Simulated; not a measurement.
# BaAl9Fe2: a trial structure relaxed, part 2 of 2

Where does BaAl9Fe2 go from the start given, structure listed in a database for this formula (P6/mmm, No. 191)?

DFT PBE, scalar-relativistic, plane waves, PAW. Earlier steps stand in the parts before.

## 3. Full relaxation

Contents of input.yaml:

```yaml
crystal:
  lattice:
    - [7.941259587, 0.0, 0.0]
    - [-3.9706297935, 6.8773325404, 0.0]
    - [0.0, 0.0, 3.95048738]
  atoms:
    - { symbol: Ba, position: [0.0, 0.0, 0.0] }
    - { symbol: Al, position: [0.5, 0.0, 0.0] }
    - { symbol: Al, position: [0.5, 0.5, 0.0] }
    - { symbol: Al, position: [0.0, 0.5, 0.0] }
    - { symbol: Al, position: [0.21834527, 0.43669054, 0.5] }
    - { symbol: Al, position: [0.78165473, 0.21834527, 0.5] }
    - { symbol: Al, position: [0.43669054, 0.21834527, 0.5] }
    - { symbol: Al, position: [0.56330946, 0.78165473, 0.5] }
    - { symbol: Al, position: [0.21834527, 0.78165473, 0.5] }
    - { symbol: Al, position: [0.78165473, 0.56330946, 0.5] }
    - { symbol: Fe, position: [0.66666667, 0.33333333, 0.0] }
    - { symbol: Fe, position: [0.33333333, 0.66666667, 0.0] }
basis:
  ecutwfc: 420
kpoints:
  mp_grid: { grid: [6, 6, 10] }
hamiltonian:
  xc: pbe
scf:
  occupations: { method: gaussian, width: 0.1 }
output:
  forces: true
  stress: true
  eigenvalues: true
relax:
  adjacent_minimum: "off"
  f_tol: 0.01
  max_steps: 80
  cell: { stress_tol: 0.05 }
```

Launch:

```sh
> dft run input.yaml --threads 1 --pin off --max-ram 2560MiB --backend cpu --events-out ev --progress --plain --runs-dir out
```

Standard output:

```text
Warning: RAYON_NUM_THREADS=1 ignored (pool sized by the plan → 1); use --threads N
Engine: dft, aarch64-unknown-linux-gnu
Pseudopotentials: kind: paw
Pseudopotential: Ba, paw, valence charge 10, recommended cutoff 420 eV (normal), Ba.paw
Pseudopotential: Al, paw, valence charge 3, recommended cutoff 420 eV (normal), Al.paw
Pseudopotential: Fe, paw, valence charge 16, recommended cutoff 420 eV (normal), Fe.paw
Functional definition: PBE
  parameter kappa = 0.804
  parameter beta = 0.06672455060314922
  exchange = pbe_x(kappa = kappa, mu = beta*pi^2/3)
  correlation = pbe_c(beta = beta)
Crystal: 12 atoms, lattice volume = 215.755 Å³
Basis set: ecut = 420 eV, 4219 PW (Γ), exchange–correlation on 108×108×54 points (8 copies of the dense FFT grid, shifted against one another)
Bands: 47, of which v1, the nominal top of the filled ones, is band 35 counted from 1 (34 counted from 0)
Symmetry: 24 space group operations
Space group: P6/mmm (ITA 191), of the structure as read, at distance tolerance 6.0e-5 Å
k-points: 42 of 360
Non-local potential: Ba, projectors of the file, l = 0: 3, l = 1: 2, l = 2: 2, l = 3: 2
Non-local potential: Al, projectors of the file, l = 0: 2, l = 1: 2, l = 2: 1
Non-local potential: Fe, projectors of the file, l = 0: 3, l = 1: 2, l = 2: 3, l = 3: 1
PAW form: soft (Blöchl's): semilocal exchange-correlation on the pseudo side does not see the compensation charge
PAW one-centre angular grid: Ba, 194 points (default); XC on 64 Gauss nodes
PAW one-centre angular grid: Al, 110 points (default); XC on 64 Gauss nodes
PAW one-centre angular grid: Fe, 590 points (default); XC on 64 Gauss nodes
Initial density: superposition of atomic densities (neutral atoms: chi_scale 0, normalization atom), corrected by the library's trained network
Initial wavefunctions: pseudopotential atomic-orbital guess
Functional: x = pbe(κ = 0.804, μ = 0.2195149727645171), c = pbe(β = 0.06672455060314922)
SCF iter   1: F=—  HF=-19751.868030 eV  |F-HF|=—  |Δ(HF+E_count)|=         —  Δρ=4.29e-3  dr2=3.81e-2  ethr=1.77e-3  ⟨swp⟩=11.0  Hψ=10333  notcnv=0  defer=6
preconditioner: auto → Kerker (q_TF=auto, 2.256 Å⁻¹)  [metal: Δε(μ)=0.012 eV  Ē_g=6.700 eV  σ=0.100 eV  W_gap=0.07  n_scr=44 (ndim 8)  ℏωp=18.1 eV  f_vac=0.000  D(μ)=7.20/eV (n_scr^D=68)]
SCF iter   2: F=—  HF=-19751.864414 eV  |F-HF|=—  |Δ(HF+E_count)|=   3.62e-3  Δρ=2.22e-3  dr2=1.47e-2  ethr=5.52e-5  ⟨swp⟩=1.3  Hψ=2346  notcnv=0  defer=6
SCF iter   3: F=—  HF=-19751.862784 eV  |F-HF|=—  |Δ(HF+E_count)|=   1.63e-3  Δρ=5.11e-4  dr2=8.48e-4  ethr=2.14e-5  ⟨swp⟩=2.4  Hψ=2979  notcnv=0  defer=6
SCF iter   4: F=—  HF=-19751.862660 eV  |F-HF|=—  |Δ(HF+E_count)|=   1.24e-4  Δρ=1.65e-4  dr2=1.24e-4  ethr=1.23e-6  ⟨swp⟩=2.3  Hψ=2861  notcnv=0  defer=6
SCF iter   5: F=—  HF=-19751.862642 eV  |F-HF|=—  |Δ(HF+E_count)|=   1.74e-5  Δρ=8.37e-5  dr2=1.96e-5  ethr=1.80e-7  ⟨swp⟩=2.2  Hψ=2554  notcnv=0  defer=6
SCF iter   6: F=—  HF=-19751.862779 eV  |F-HF|=—  |Δ(HF+E_count)|=   1.37e-4  Δρ=1.19e-5  dr2=5.66e-7  ethr=2.84e-8  ⟨swp⟩=2.1  Hψ=2362  notcnv=0  defer=6
SCF iter   7: F=-19751.862779 eV  HF=-19751.862779 eV  |F-HF|=3.28e-8  |Δ(HF+E_count)|=   9.07e-8  Δρ=4.36e-6  dr2=5.54e-8  ethr=1.45e-10  ⟨swp⟩=10.5  Hψ=9144  notcnv=0
SCF 1 converged in 7 iterations: F = -19751.862779 eV  dr2 = 5.54e-8
relax step   1: F+E_penalty+E_count = -19751.86277874 eV  Δ(F+E_penalty+E_count) = +0.000e0 eV  max|allowed force component| = 2.588e-1 eV/Å  Δτ_max = 0.0000 Å  P = +1.757 GPa  Ω = 215.755 Å³  (7 SCF iters, dr2 threshold 1.00e-7 eV, accepted)
Crystal: 12 atoms, lattice volume = 218.086 Å³
Basis set: ecut = 420 eV, 4303 PW (Γ), exchange–correlation on 108×108×54 points (8 copies of the dense FFT grid, shifted against one another)
Initial density: handed on by an earlier stage of this run
Initial wavefunctions: those handed on with the density
iter 1 solved again at ethr=7.95e-5 eV; its pass at ethr=3.10e-3 eV (dr2=5.49e-2 eV) is discarded
SCF iter   1: F=—  HF=-19751.901308 eV  |F-HF|=—  |Δ(HF+E_count)|=         —  Δρ=2.81e-3  dr2=5.35e-2  ethr=7.95e-5  ⟨swp⟩=1.2  Hψ=9757  notcnv=0
preconditioner: auto → Kerker (q_TF=auto, 2.252 Å⁻¹)  [metal: Δε(μ)=0.002 eV  Ē_g=6.629 eV  σ=0.100 eV  W_gap=0.01  n_scr=44 (ndim 8)  ℏωp=18.0 eV  f_vac=0.000  D(μ)=7.23/eV (n_scr^D=68)]
SCF iter   2: F=—  HF=-19751.897350 eV  |F-HF|=—  |Δ(HF+E_count)|=   3.96e-3  Δρ=1.56e-3  dr2=1.87e-2  ethr=7.76e-5  ⟨swp⟩=1.0  Hψ=1974  notcnv=0
SCF iter   3: F=—  HF=-19751.895095 eV  |F-HF|=—  |Δ(HF+E_count)|=   2.26e-3  Δρ=1.37e-4  dr2=9.61e-5  ethr=2.71e-5  ⟨swp⟩=1.2  Hψ=1983  notcnv=0
SCF iter   4: F=—  HF=-19751.895299 eV  |F-HF|=—  |Δ(HF+E_count)|=   2.04e-4  Δρ=8.63e-5  dr2=2.80e-5  ethr=1.39e-7  ⟨swp⟩=2.4  Hψ=3152  notcnv=0
SCF iter   5: F=—  HF=-19751.895295 eV  |F-HF|=—  |Δ(HF+E_count)|=   3.95e-6  Δρ=2.05e-5  dr2=3.84e-6  ethr=4.05e-8  ⟨swp⟩=2.1  Hψ=2838  notcnv=0
SCF iter   6: F=-19751.895294 eV  HF=-19751.895294 eV  |F-HF|=4.05e-7  |Δ(HF+E_count)|=   7.27e-7  Δρ=8.73e-6  dr2=4.89e-7  ethr=1.74e-9  ⟨swp⟩=7.2  Hψ=8838  notcnv=0
SCF 2 converged in 6 iterations: F = -19751.895294 eV  dr2 = 4.89e-7
relax step   2: F+E_penalty+E_count = -19751.89529405 eV  Δ(F+E_penalty+E_count) = -3.252e-2 eV  max|allowed force component| = 7.817e-2 eV/Å  Δτ_max = 0.0158 Å  P = +0.444 GPa  Ω = 218.086 Å³  energy of the carried Pulay correction = -7.804e-4 eV  (6 SCF iters, dr2 threshold 1.20e-6 eV, accepted)
Crystal: 12 atoms, lattice volume = 218.621 Å³
Basis set: ecut = 420 eV, 4279 PW (Γ), exchange–correlation on 108×108×54 points (8 copies of the dense FFT grid, shifted against one another)
iter 1 solved again at ethr=2.77e-5 eV; its pass at ethr=3.10e-3 eV (dr2=1.91e-2 eV) is discarded
SCF iter   1: F=—  HF=-19751.900698 eV  |F-HF|=—  |Δ(HF+E_count)|=         —  Δρ=1.85e-3  dr2=1.89e-2  ethr=2.77e-5  ⟨swp⟩=1.0  Hψ=8194  notcnv=0
preconditioner: auto → Kerker (q_TF=auto, 2.251 Å⁻¹)  [metal: Δε(μ)=0.012 eV  Ē_g=6.615 eV  σ=0.100 eV  W_gap=0.07  n_scr=44 (ndim 8)  ℏωp=17.9 eV  f_vac=0.000  D(μ)=7.05/eV (n_scr^D=68)]
SCF iter   2: F=—  HF=-19751.899584 eV  |F-HF|=—  |Δ(HF+E_count)|=   1.11e-3  Δρ=8.91e-4  dr2=5.79e-3  ethr=2.74e-5  ⟨swp⟩=1.0  Hψ=1974  notcnv=0
SCF iter   3: F=—  HF=-19751.898969 eV  |F-HF|=—  |Δ(HF+E_count)|=   6.14e-4  Δρ=1.26e-4  dr2=9.05e-5  ethr=8.39e-6  ⟨swp⟩=1.0  Hψ=1975  notcnv=0
SCF iter   4: F=—  HF=-19751.899143 eV  |F-HF|=—  |Δ(HF+E_count)|=   1.73e-4  Δρ=5.75e-5  dr2=1.32e-5  ethr=1.31e-7  ⟨swp⟩=2.1  Hψ=3243  notcnv=0
SCF iter   5: F=—  HF=-19751.899141 eV  |F-HF|=—  |Δ(HF+E_count)|=   1.93e-6  Δρ=1.16e-5  dr2=1.58e-6  ethr=1.91e-8  ⟨swp⟩=2.1  Hψ=2550  notcnv=0
SCF iter   6: F=-19751.899140 eV  HF=-19751.899140 eV  |F-HF|=1.75e-7  |Δ(HF+E_count)|=   3.24e-7  Δρ=8.52e-6  dr2=1.84e-7  ethr=1.23e-9  ⟨swp⟩=7.8  Hψ=8902  notcnv=0
SCF 3 converged in 6 iterations: F = -19751.899140 eV  dr2 = 1.84e-7
relax step   3: F+E_penalty+E_count = -19751.89914022 eV  Δ(F+E_penalty+E_count) = -3.846e-3 eV  max|allowed force component| = 3.417e-3 eV/Å  Δτ_max = 0.0094 Å  P = +0.045 GPa  Ω = 218.621 Å³  energy of the carried Pulay correction = -9.585e-4 eV  (6 SCF iters, dr2 threshold 8.48e-7 eV, accepted)
Crystal: 12 atoms, lattice volume = 218.793 Å³
iter 1 solved again at ethr=9.23e-9 eV; its pass at ethr=3.10e-3 eV (dr2=6.37e-6 eV) is discarded
SCF iter   1: F=—  HF=-19751.899085 eV  |F-HF|=—  |Δ(HF+E_count)|=         —  Δρ=6.02e-5  dr2=8.07e-6  ethr=9.23e-9  ⟨swp⟩=2.9  Hψ=9621  notcnv=0
preconditioner: auto → Kerker (q_TF=auto, 2.251 Å⁻¹)  [metal: Δε(μ)=0.010 eV  Ē_g=6.620 eV  σ=0.100 eV  W_gap=0.06  n_scr=44 (ndim 8)  ℏωp=17.9 eV  f_vac=0.000  D(μ)=7.04/eV (n_scr^D=68)]
SCF iter   2: F=—  HF=-19751.899135 eV  |F-HF|=—  |Δ(HF+E_count)|=   4.97e-5  Δρ=2.73e-5  dr2=2.25e-6  ethr=9.23e-9  ⟨swp⟩=2.8  Hψ=3117  notcnv=0
SCF iter   3: F=—  HF=-19751.899134 eV  |F-HF|=—  |Δ(HF+E_count)|=   5.30e-7  Δρ=6.89e-6  dr2=2.02e-7  ethr=3.27e-9  ⟨swp⟩=2.5  Hψ=2903  notcnv=0
iter 4 did not close the SCF: its close was put off for the readings that it lacked (scf_convergence_deferred on its scf_iter line)
SCF iter   4: F=-19751.899134 eV  HF=-19751.899134 eV  |F-HF|=8.11e-9  |Δ(HF+E_count)|=   4.09e-8  Δρ=1.87e-6  dr2=1.11e-8  ethr=2.93e-10  ⟨swp⟩=2.4  Hψ=3081  notcnv=0
iter 5 did not close the SCF: its close was put off for the readings that it lacked (scf_convergence_deferred on its scf_iter line)
SCF iter   5: F=-19751.899134 eV  HF=-19751.899134 eV  |F-HF|=2.86e-9  |Δ(HF+E_count)|=  7.68e-10  Δρ=1.08e-6  dr2=3.51e-9  ethr=1.60e-11  ⟨swp⟩=2.1  Hψ=3175  notcnv=0
SCF iter   6: F=-19751.899134 eV  HF=-19751.899134 eV  |F-HF|=8.73e-11  |Δ(HF+E_count)|=  2.29e-10  Δρ=2.47e-7  dr2=1.29e-10  ethr=5.08e-12  ⟨swp⟩=2.3  Hψ=5578  notcnv=0
SCF 4 converged in 6 iterations: F = -19751.899134 eV  dr2 = 1.29e-10
relax step   4: F+E_penalty+E_count = -19751.89913393 eV  Δ(F+E_penalty+E_count) = +6.289e-6 eV  max|allowed force component| = 6.145e-4 eV/Å  Δτ_max = 0.0007 Å  P = -0.013 GPa  Ω = 218.793 Å³  energy of the carried Pulay correction = -1.015e-3 eV  (6 SCF iters, dr2 threshold 1.23e-8 eV, accepted)
Initial wavefunctions: pseudopotential atomic-orbital guess (no wavefunctions were taken with the density)
iter 1 solved again at ethr=1.27e-5 eV; its pass at ethr=3.10e-3 eV (dr2=8.79e-3 eV) is discarded
SCF iter   1: F=—  HF=-19751.899348 eV  |F-HF|=—  |Δ(HF+E_count)|=         —  Δρ=2.49e-4  dr2=2.94e-6  ethr=1.27e-5  ⟨swp⟩=2.0  Hψ=13273  notcnv=0
eigensolver tolerance schedule: the retry pair's looser diagonalisation over-reported the residual by 2991.31 of it (diagonalisation noise at an unbounded share of the residual, at the tolerance the schedule requests for it); recorded, not acted on — ethr = c·dr2/N_el stays at c = 1.0e-1
SCF iter   2: F=—  HF=-19751.900050 eV  |F-HF|=—  |Δ(HF+E_count)|=   7.02e-4  Δρ=1.26e-4  dr2=8.40e-7  ethr=4.26e-9  ⟨swp⟩=2.8  Hψ=3817  notcnv=0
SCF iter   3: F=—  HF=-19751.900233 eV  |F-HF|=—  |Δ(HF+E_count)|=   1.83e-4  Δρ=6.85e-6  dr2=3.81e-8  ethr=1.22e-9  ⟨swp⟩=2.1  Hψ=2298  notcnv=0
SCF iter   4: F=—  HF=-19751.900233 eV  |F-HF|=—  |Δ(HF+E_count)|=   2.97e-7  Δρ=1.43e-6  dr2=3.59e-9  ethr=5.52e-11  ⟨swp⟩=2.3  Hψ=3003  notcnv=0
SCF iter   5: F=—  HF=-19751.900233 eV  |F-HF|=—  |Δ(HF+E_count)|=   2.96e-9  Δρ=2.95e-7  dr2=2.71e-10  ethr=5.21e-12  ⟨swp⟩=2.1  Hψ=2555  notcnv=0
SCF iter   6: F=—  HF=-19751.900233 eV  |F-HF|=—  |Δ(HF+E_count)|=  1.78e-10  Δρ=2.32e-7  dr2=1.27e-10  ethr=1.00e-12  ⟨swp⟩=5.8  Hψ=7558  notcnv=0
SCF iter   7: F=-19751.900233 eV  HF=-19751.900233 eV  |F-HF|=2.55e-11  |Δ(HF+E_count)|=  1.46e-11  Δρ=1.21e-7  dr2=3.28e-11  ethr=1.00e-12  ⟨swp⟩=3.0  Hψ=5050  notcnv=0
SCF 5 converged in 7 iterations: F = -19751.900233 eV  dr2 = 3.28e-11
relax step   5: F+E_penalty+E_count = -19751.90023333 eV  Δ(F+E_penalty+E_count) = -1.099e-3 eV  max|allowed force component| = 5.741e-4 eV/Å  Δτ_max = 0.0000 Å  P = -0.004 GPa  Ω = 218.793 Å³  stress off target by 1.71e-2 GPa  SCF on the basis re-selected at this cell (its energy is not comparable with the rows above)  (7 SCF iters)
basis re-selected at this cell: Δ(F+E_penalty+E_count) = -1.099e-3 eV, ΔP = +0.009 GPa vs the last step (what re-selecting the basis moved, of the pressure what is left beyond the Pulay correction that the steps carried, after the strain that the cell walked since its last selection, with what the two solves' SCF thresholds leave and, on support functions, any second-order correction that the steps lacked; it is no measure of the basis error at this ecutwfc). This SCF's stress stands 1.71e-2 GPa from its target on what of the cell is left free (relax.cell.stress_tol is 5.00e-2 GPa) and its largest allowed force component is 5.74e-4 eV/Å (relax.f_tol is 1.00e-2 eV/Å): within both
SCF converged after 7 iterations
Free energy (F): -19751.900233 eV
Harris-Foulkes:  -19751.900233 eV  (|F-HF|=2.55e-11)
Internal energy: -19751.865017 eV  (E = F + TS)
E sigma→0 (E₀):  -19751.882625 eV
Entropy (-TS):   -0.035216 eV (-2.935 meV/atom)
Fermi energy:    8.517582 eV
--- Per-component energies (eV) ---
  E_band       = -653.995846
  E_kinetic    = 1092.399327
  E_local      = -8243.616407  (includes V_loc(G=0)·N_el)
  E_nonlocal   = 578.461270
  E_hartree    = 3644.681032
  E_xc         = -765.338904
  E_vxc        = -705.091292  (∫ρ·V_xc dr)
  E_paw        = -12163.616803  (= ΣΔE_a)
  E_vpaw       = -665.513036  (= ΣTr[D̂ρ^β])
  E_aug_tail   = 0.001663  (compensation charges beyond the density's cutoff)
  E_ewald      = -3894.836195
  E_smearing   = -0.035216  (= −TS)
  E_closure    = 0.000000  (closes the sum)
  Σ components = -19751.900233   (vs F -19751.900233, Δ=0.00e0)
--- Forces (eV/Å), atoms counted from 1 ---
  atom   1  Ba    -0.00000000     0.00000000     0.00000000
  atom   2  Al    -0.00000000    -0.00000000     0.00000000
  atom   3  Al    -0.00000000    -0.00000000     0.00000000
  atom   4  Al     0.00000000    -0.00000000     0.00000000
  atom   5  Al     0.00000000     0.00057409     0.00000000
  atom   6  Al    -0.00049717     0.00028704     0.00000000
  atom   7  Al     0.00049717     0.00028704     0.00000000
  atom   8  Al    -0.00049717    -0.00028704    -0.00000000
  atom   9  Al     0.00049717    -0.00028704    -0.00000000
  atom  10  Al    -0.00000000    -0.00057409    -0.00000000
  atom  11  Fe    -0.00000000    -0.00000000     0.00000000
  atom  12  Fe     0.00000000     0.00000000    -0.00000000
  max |Σ_I F_I| component: 8.28e-18 eV/Å
--- Stress (GPa, compression-positive) ---
        0.002381       0.000000       0.000000
        0.000000       0.002381       0.000000
        0.000000       0.000000      -0.017081
  P = ⅓ Tr σ = -0.0041 GPa (-0.041 kbar)
--- Band table (eV; the first three rows and the last of 42) ---
  k-point 0: bands = ["-77.5960", "-77.5959", "-43.7267", "-43.7267", "-43.7259", "-43.7259", "-43.6554", "-43.6553", "-19.2524", "-4.6218", "-4.6218", "-4.1397", "-1.2395", "1.1218", "1.3464", "1.3464", "3.1878", "3.1878", "4.9835", "6.3439", "6.4688", "6.4688", "6.6613", "6.6613", "6.7219", "6.8564", "6.8564", "7.2248", "7.2248", "7.3581", "7.6142", "8.8000", "8.8000", "9.5035", "9.5035", "9.6209", "9.8851", "10.4023", "10.7479", "10.7479", "11.0177", "11.0177", "11.2630", "11.2630", "12.0173", "12.0173", "12.0612"]
  k-point 1: bands = ["-77.5960", "-77.5959", "-43.7267", "-43.7267", "-43.7259", "-43.7259", "-43.6555", "-43.6555", "-19.2464", "-4.6087", "-4.6087", "-4.2241", "-1.1394", "1.2188", "1.4313", "1.4313", "3.2453", "3.2453", "5.0392", "5.8483", "6.4358", "6.4358", "6.6332", "6.6332", "6.6530", "6.7520", "6.7520", "7.2396", "7.2396", "7.4697", "7.6999", "8.5628", "8.5628", "9.1561", "9.5154", "9.5154", "9.9484", "9.9484", "10.0329", "10.6295", "10.6295", "10.8163", "11.4154", "11.4154", "12.1072", "12.3689", "12.8681"]
  k-point 2: bands = ["-77.5960", "-77.5959", "-43.7266", "-43.7266", "-43.7258", "-43.7258", "-43.6558", "-43.6558", "-19.2306", "-4.5742", "-4.5742", "-4.4349", "-0.8444", "1.5064", "1.6843", "1.6843", "3.4122", "3.4122", "4.4810", "5.6177", "6.0092", "6.0092", "6.3316", "6.5392", "6.5392", "6.7604", "6.7604", "7.2775", "7.2775", "7.7129", "7.9362", "7.9362", "7.9561", "8.4176", "9.0048", "9.0048", "9.7501", "9.7501", "10.4154", "10.4785", "10.4785", "11.1504", "11.6554", "11.6554", "12.2388", "12.6942", "12.6942"]
  k-point 41: bands = ["-77.5959", "-77.5959", "-43.7266", "-43.7262", "-43.7262", "-43.7258", "-43.6566", "-43.6566", "-19.1888", "-4.9297", "-4.4840", "-4.4840", "1.3730", "1.3730", "2.2553", "2.2553", "2.7434", "3.6066", "4.4421", "4.4421", "5.7270", "5.8267", "5.9119", "5.9871", "5.9871", "6.6172", "6.6172", "6.8383", "6.8383", "7.2094", "7.6042", "7.6042", "7.8078", "7.9311", "7.9311", "8.1562", "9.5618", "9.5842", "9.5842", "9.8053", "9.8053", "10.5492", "11.9844", "11.9844", "12.0965", "12.9788", "12.9788"]
--- Relaxed structure (4 steps of the walk, 4 accepted, 1 SCFs on fresh bases) ---
  F+E_penalty+E_count = -19751.90023333 eV   max|allowed force component| = 5.741e-4 eV/Å   (the final SCF, on the basis selected at the relaxed cell)
  cell:  # Å, volume = 218.7928 Å³
    - [8.00228235269941, 0.0, 0.0]
    - [-4.001141176349705, 6.9301798056935935, 0.0]
    - [0.0, 0.0, 3.9452508198841696]
  atoms:
    - { symbol: Ba, position: [9.317774148061654e-20, 4.0725900569781293e-20, 0.0] }
    - { symbol: Al, position: [0.5, 4.0725900569781263e-20, 0.0] }
    - { symbol: Al, position: [0.5, 0.49999999999999994, 0.0] }
    - { symbol: Al, position: [-2.7755575615628914e-17, 0.49999999999999994, 0.0] }
    - { symbol: Al, position: [0.2165612673691921, 0.4331225347383842, 0.5] }
    - { symbol: Al, position: [0.7834387326308079, 0.2165612673691921, 0.5] }
    - { symbol: Al, position: [0.43312253473838425, 0.2165612673691921, 0.5] }
    - { symbol: Al, position: [0.5668774652616159, 0.7834387326308079, 0.5] }
    - { symbol: Al, position: [0.2165612673691921, 0.7834387326308079, 0.5] }
    - { symbol: Al, position: [0.7834387326308079, 0.5668774652616159, 0.5] }
    - { symbol: Fe, position: [0.6666666666666665, 0.3333333333333333, 0.0] }
    - { symbol: Fe, position: [0.3333333333333333, 0.6666666666666666, 0.0] }
```

It took 2.5 min on 1 thread of Arm Neoverse V1, shared host; peak memory 0.65 GiB.

Step by step:

```csv
step,E - E(step 1) (eV/cell),largest force component (eV/Å),pressure (GPa),volume (Å³)
1,0.0000,0.2587,1.76,215.75
2,-0.0325,0.0782,0.44,218.09
3,-0.0364,0.0034,0.05,218.62
4,-0.0364,0.0006,-0.01,218.79
5,-0.0375,0.0006,0.00,218.79
```

Step 1 is the start. Step 5 repeats the geometry before it on a plane-wave basis chosen anew for that cell, so its energy need not be comparable with the rows above.

|  | before | after | change |
| --- | --- | --- | --- |
| a (Å) | 7.941 | 8.002 | +0.8 % |
| b (Å) | 7.941 | 8.002 | +0.8 % |
| c (Å) | 3.950 | 3.945 | -0.1 % |
| volume (Å³/atom) | 17.98 | 18.23 | +1.4 % |
| shortest distance (Å) | 2.292 | 2.310 | +0.8 % |
| space group (0.01 Å) | P6/mmm | P6/mmm | same |

The run keeps the 24 symmetry operations of the start, so it could not have lowered the symmetry.

## 4. Results

What follows sums up all 2 parts. Changes of volume or cell count from the first structure of part 1.

Formation energies count from the elements, computed with the same settings in runs not shown here.

| quantity | value |
| --- | --- |
| cell | a = 8.002 Å, b = 8.002 Å, c = 3.945 Å, α = 90.00°, β = 90.00°, γ = 120.00° |
| space group | P6/mmm (No. 191) |
| volume | 18.23 Å³/atom |
| gap on the mesh | none (metal) |
| formation energy from the elements | -0.320 eV/atom |

In words: The space group stayed P6/mmm, and from the first guess the volume went from 17.98 to 18.23 Å³/atom. With -0.32 eV/atom it lies under the elements, which doesn't yet make it stable against other compounds of them. A spin-polarised run here lost its starting moments, which speaks against magnetism, though one start doesn't rule it out.
